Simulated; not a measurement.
# Mg: response to strain

Mg is deformed so: equal xx and yy strain of +3 %. What stress and forces result, by LAPW, PAW and all-electron datasets made for the crystal?

Method: DFT PBEsol, scalar-relativistic.

**1. The structure to begin with**

The structure is cubic, space group Im-3m (No. 229). Conventional cell: a = 2.953 Å, b = 2.953 Å, c = 2.953 Å, α = 90.00°, β = 90.00°, γ = 90.00°. Around Mg (site symmetry m-3m) lie 8 Mg at 2.56 Å.

Structure file:

```cif
data_structure
_symmetry_space_group_name_H-M 'Im-3m'
_symmetry_Int_Tables_number 229
_cell_length_a 2.9530
_cell_length_b 2.9530
_cell_length_c 2.9530
_cell_angle_alpha 90.000
_cell_angle_beta 90.000
_cell_angle_gamma 90.000
_cell_volume 25.75
loop_
_atom_site_label
_atom_site_type_symbol
_atom_site_symmetry_multiplicity
_atom_site_Wyckoff_symbol
_atom_site_fract_x
_atom_site_fract_y
_atom_site_fract_z
_atom_site_occupancy
Mg1 Mg 2 a 0.00000 0.00000 0.00000 1
```

The file gives the conventional cell by its symmetry; the runs use the cell typed in the input.

**2. The deformed structure**

Space group Im-3m before, I4/mmm after.

**3. All-electron LAPW**

Input file input.yaml:

```yaml
crystal:
  lattice:
    - [-1.520795, 1.520795, 1.4765]
    - [1.520795, -1.520795, 1.4765]
    - [1.520795, 1.520795, -1.4765]
  atoms:
    - { symbol: Mg, position: [0.0, 0.0, 0.0] }
kpoints:
  mp_grid: { grid: [16, 16, 16] }
  band_path:
    path:
      - [0.0, 0.0, 0.0]
      - [0.0, 0.0, 0.5]
      - [-0.5, 0.5, 0.5]
      - [0.0, 0.0, 0.0]
      - [0.4856489773, 0.4856489773, -0.4856489773]
      - [-0.4856489773, 0.5143510227, 0.4856489773]
      - [-0.5, 0.5, 0.5]
      - [0.0, 0.0, 0.5]
      - [0.25, 0.25, 0.25]
    npoints: 5
scf:
  occupations: { method: fermi_dirac, width: 0.05 }
hamiltonian:
  xc: pbesol
  pseudopotentials: { kind: all_electron, lapw: { basis_error: 0.00025 } }
output:
  forces: true
  stress: true
  eigenvalues: true
```

Command:

```
dft run input.yaml --threads 1 --pin off --max-ram 3072MiB --backend cpu --events-out ev --progress --plain --runs-dir out
```

The log of the run, cut to the lines that bear on the results:

```text
LAPW: plane waves up to 7.703 Å⁻¹, error target 2.5e-4 eV per atom; small_component_spin mean_spin; Mg in spheres of 1.304 Å, 10 of its electrons in bands, Dirac shells []
[...]
Pseudopotentials: kind: all_electron
Pseudopotential: Mg, LAPW, valence charge 10, Koelling and Harmon's equation, gaussian nucleus
Functional definition: PBEsol
[...]
Crystal: 1 atoms, lattice volume = 13.659 Å³
Basis set: ecut = 226.09634362349772 eV, 87 PW (Γ), exchange–correlation at level 2
Bands: 9, of which v1, the nominal top of the filled ones, is band 5 counted from 1 (4 counted from 0)
Symmetry: 16 space group operations
Space group: I4/mmm (ITA 139), of the structure as read, at distance tolerance 2.4e-5 Å
k-points: 349 of 4096
[...]
SCF iter   1: F=—  HF=-5438.757394 eV  |F-HF|=—  |Δ(HF+E_count)|=         —  Δρ=1.34e-2  dr2=1.58e-2  ethr=1.58e-4  ⟨swp⟩=3.4  Hψ=25147  notcnv=0
[...]
SCF iter   5: F=-5438.740900 eV  HF=-5438.740900 eV  |F-HF|=2.62e-9  |Δ(HF+E_count)|=   3.02e-7  Δρ=1.91e-6  dr2=2.49e-10  ethr=5.29e-10  ⟨swp⟩=2.1  Hψ=8034  notcnv=0
[...]
NSCF: frozen V_eff on 41 k-points
SCF converged after 5 iterations
Free energy (F): -5438.740900 eV
[...]
E sigma→0 (E₀):  -5438.739773 eV
Entropy (-TS):   -0.002254 eV (-2.254 meV/atom)
Fermi energy:    10.608437 eV
[...]
--- Forces (eV/Å), atoms counted from 1 ---
  atom   1  Mg     0.00000000    -0.00000000    -0.00000000
[...]
--- Stress (GPa, compression-positive) ---
       47.321871      -0.000000      -0.000000
       -0.000000      47.321871       0.000000
       -0.000000       0.000000      49.286208
  P = ⅓ Tr σ = 47.9767 GPa (479.767 kbar)
--- Band table (eV; the first three rows and the last of 349) ---
  k-point 0: bands = ["-64.6639", "-31.4988", "-31.4988", "-31.4960", "1.1124", "26.9595", "27.7994", "27.7994", "29.7417"]
[...]
```

Run time: 13 s. Hardware: 1 thread of Arm Neoverse V1, shared host; peak memory 0.34 GiB.

Result: pressure 47.98 GPa; no gap.

**4. Frozen-core PAW**

Input file input.yaml:

```yaml
crystal:
  lattice:
    - [-1.520795, 1.520795, 1.4765]
    - [1.520795, -1.520795, 1.4765]
    - [1.520795, 1.520795, -1.4765]
  atoms:
    - { symbol: Mg, position: [0.0, 0.0, 0.0] }
kpoints:
  mp_grid: { grid: [16, 16, 16] }
scf:
  occupations: { method: fermi_dirac, width: 0.05 }
hamiltonian:
  xc: pbesol
  pseudopotentials: { kind: paw }
output:
  forces: true
  stress: true
  eigenvalues: true
  efg: { contact_densities: true }
```

Command:

```
dft run input.yaml --threads 1 --pin off --max-ram 3072MiB --backend cpu --events-out ev --progress --plain --runs-dir out
```

The log of the run, cut to the lines that bear on the results:

```text
[...]
Pseudopotentials: kind: paw
Pseudopotential: Mg, paw, valence charge 10, recommended cutoff 420 eV (normal)
Functional definition: PBEsol
[...]
Crystal: 1 atoms, lattice volume = 13.659 Å³
Basis set: ecut = 420 eV, 249 PW (Γ), exchange–correlation on 36×36×36 points (8 copies of the dense FFT grid, shifted against one another)
Bands: 9, of which v1, the nominal top of the filled ones, is band 5 counted from 1 (4 counted from 0)
Symmetry: 16 space group operations
Space group: I4/mmm (ITA 139), of the structure as read, at distance tolerance 2.4e-5 Å
k-points: 349 of 4096
[...]
SCF iter   1: F=—  HF=-1911.145200 eV  |F-HF|=—  |Δ(HF+E_count)|=         —  Δρ=3.17e-3  dr2=4.48e-4  ethr=1.77e-3  ⟨swp⟩=5.2  Hψ=21803  notcnv=0
[...]
SCF iter   6: F=-1911.144408 eV  HF=-1911.144408 eV  |F-HF|=4.55e-13  |Δ(HF+E_count)|=  1.67e-10  Δρ=1.22e-7  dr2=6.67e-13  ethr=2.09e-12  ⟨swp⟩=1.2  Hψ=9543  notcnv=0
[...]
SCF converged after 6 iterations
Free energy (F): -1911.144408 eV
[...]
E sigma→0 (E₀):  -1911.143279 eV
Entropy (-TS):   -0.002258 eV (-2.258 meV/atom)
Fermi energy:    11.047690 eV
[...]
--- Forces (eV/Å), atoms counted from 1 ---
  atom   1  Mg    -0.00000000     0.00000000    -0.00000000
[...]
--- Stress (GPa, compression-positive) ---
       47.333047      -0.000000      -0.000000
       -0.000000      47.333047       0.000000
       -0.000000       0.000000      49.295794
  P = ⅓ Tr σ = 47.9873 GPa (479.873 kbar)
--- PAW observables at the nuclei: V_zz in 10²¹ V/m², potentials from the cell's mean, atoms counted from 1 ---
  atom   1  Mg V_zz =    -0.175396   η = 0.0000   by run symmetry: allowed
            electrostatic potential = -1104.577118 V   contact ρ = 7767.829193 e/Å³
--- Band table (eV; the first three rows and the last of 349) ---
  k-point 0: bands = ["-64.1784", "-31.0044", "-31.0044", "-31.0015", "1.5504", "27.4356", "28.2775", "28.2775", "30.2092"]
[...]
```

It took 3.2 s on 1 thread of Arm Neoverse V1, shared host; peak memory 0.3 GiB.

In short: pressure 47.99 GPa; no gap; Vzz Mg -0.18 (η = 0.00) (10²¹ V/m²).

**5. All-electron PAW on datasets made for the crystal**

Edit input.yaml of step 4 so:

```diff
@@ -13,3 +13,3 @@
   xc: pbesol
-  pseudopotentials: { kind: paw }
+  pseudopotentials: { kind: all_electron, datasets: crystal }
 output:
```

Command:

```
dft run input.yaml --threads 1 --pin off --max-ram 3072MiB --backend cpu --events-out ev --progress --plain --runs-dir out
```

The log of the run, cut to the lines that bear on the results:

```text
[...]
Pseudopotentials: kind: all_electron
Pseudopotential: Mg, paw, valence charge 10, recommended cutoff 140 eV (normal), Koelling and Harmon's equation, gaussian nucleus
Functional definition: PBEsol
[...]
Crystal: 1 atoms, lattice volume = 13.659 Å³
Basis set: ecut = 140 eV, 55 PW (Γ), exchange–correlation on 24×24×24 points (8 copies of the dense FFT grid, shifted against one another)
Bands: 5, of which v1, the nominal top of the filled ones, is band 1 counted from 1 (0 counted from 0)
Symmetry: 16 space group operations
Space group: I4/mmm (ITA 139), of the structure as read, at distance tolerance 2.4e-5 Å
k-points: 349 of 4096
[...]
SCF iter   1: F=—  HF=-5438.724918 eV  |F-HF|=—  |Δ(HF+E_count)|=         —  Δρ=1.94e-2  dr2=5.22e-2  ethr=2.52e-3  ⟨swp⟩=3.0  Hψ=10759  notcnv=0
[...]
Fermi energy:    10.608465 eV
[...]
  The terms above E_closure are by the made datasets' own strengths, without shells solved beside the bands.
--- Forces (eV/Å), atoms counted from 1 ---
  atom   1  Mg    -0.00000000     0.00000000    -0.00000000
[...]
--- Stress (GPa, compression-positive) ---
       47.321578      -0.000000      -0.000000
       -0.000000      47.321578       0.000000
       -0.000000       0.000000      49.285294
  P = ⅓ Tr σ = 47.9762 GPa (479.762 kbar)
  It holds what live shells' own plane waves past their cutoff add
--- PAW observables at the nuclei: V_zz in 10²¹ V/m², potentials from the cell's mean, atoms counted from 1 ---
  atom   1  Mg V_zz =    -0.184545   η = 0.0000   by run symmetry: allowed
            electrostatic potential = -1103.466504 V   contact ρ = 7772.077369 e/Å³
--- Band table (eV; the first three rows and the last of 349) ---
  k-point 0: bands = ["1.1124", "26.9601", "27.7999"]
[...]
```

Run time: 4.5 s. Hardware: 1 thread of Arm Neoverse V1, shared host; peak memory 0.28 GiB.

Read from it: pressure 47.98 GPa; no gap; Vzz Mg -0.18 (η = 0.00) (10²¹ V/m²).

**6. Stress and forces compared**

Stress (GPa, compression positive):

```csv
method,xx,yy,zz,yz,xz,xy
LAPW,47.32,47.32,49.29,0.00,0.00,0.00
PAW,47.33,47.33,49.30,0.00,0.00,0.00
crystal datasets,47.32,47.32,49.29,0.00,0.00,0.00
```

| method | pressure (GPa) | Vzz Mg (10²¹ V/m²) | SCF cycles, all passes |
| --- | --- | --- | --- |
| LAPW | 47.98 | – | 5 |
| PAW | 47.99 | -0.18 | 6 |
| crystal datasets | 47.98 | -0.18 | 6 |

**7. Outcome**

```
                                 quantity                                              value
                                 pressure  LAPW 47.98, PAW 47.99, crystal datasets 47.98 GPa
largest shear or deviatoric stress (LAPW)                                           1.31 GPa
```

The largest part of the stress beyond the pressure is 1.31 GPa in size, in the zz component. No run of the undeformed cell stands beside it, so the pressure holds what the given cell had before the change. PAW: stress within 0.01 GPa of LAPW. Crystal datasets: stress within 0.01 GPa of LAPW.
